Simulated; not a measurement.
# AgB2: the effect of target pressure

AgB2:

```
Ag B
1.0
     3.00000    0.00000    0.00000
    -1.50000    2.59808    0.00000
     0.00000    0.00000    3.24000
Ag B
1 2
Cartesian
  0.0000 0.0000 0.0000
  1.5000 0.8660 1.6200
  0.0000 1.7321 1.6200
```

Alike in all runs:

* Program: an electronic-structure code
* Task: relaxation of cell and atoms
* Functional: PBEsol
* Potentials or basis: built-in PAW
* Cutoff: 420 eV (not typed: the program's choice for these potentials)
* k mesh: 10 × 10 × 8
* Occupations: fermi-dirac, width 0.05 eV
* Spin: no spin polarisation

Each run relaxes the cell or the atoms first.

| target pressure | relaxed volume (Å³/atom) |
| --- | --- |
| 0 GPa | 10.33 |
| 2 GPa | 10.20 |
| 5 GPa | ? |
| 10 GPa | 9.76 |
| 20 GPa | 9.33 |
| 30 GPa | 8.98 |

What does the run with target pressure 5 GPa give?

Relaxed volume 10.02 Å³/atom.

Worked out: In Murnaghan's law V^(-B') rises as a straight line in P. The other rows fit best with B' = 4.3, V0 = 10.33 Å³/atom and B0 = 156 GPa, which gives 10.02 Å³/atom at 5 GPa, against the run's 10.02.

Caveats: the plane-wave basis is chosen anew once the cell has moved, so the energies of steps on either side of that aren't comparable; the PAW data sets come from PBE, with cores solved anew for the run's functional, which leaves a small shift of forces and pressure; the volume moved by over 15 % (some runs).

Runs at the PBE level aren't shown here.

Run times: 6 timed runs behind this (PBEsol cell relaxation; inputs of 3 atoms) took 9.7 to 13 s of wall time each (median 11 s), on 2 threads of Arm Neoverse V2. Launch command: `dft run input.yaml --threads 2 --pin off --max-ram 5632MiB --backend cpu --events-out ev --progress --plain --runs-dir out`. The hosts were shared with other jobs. The program was a development build.
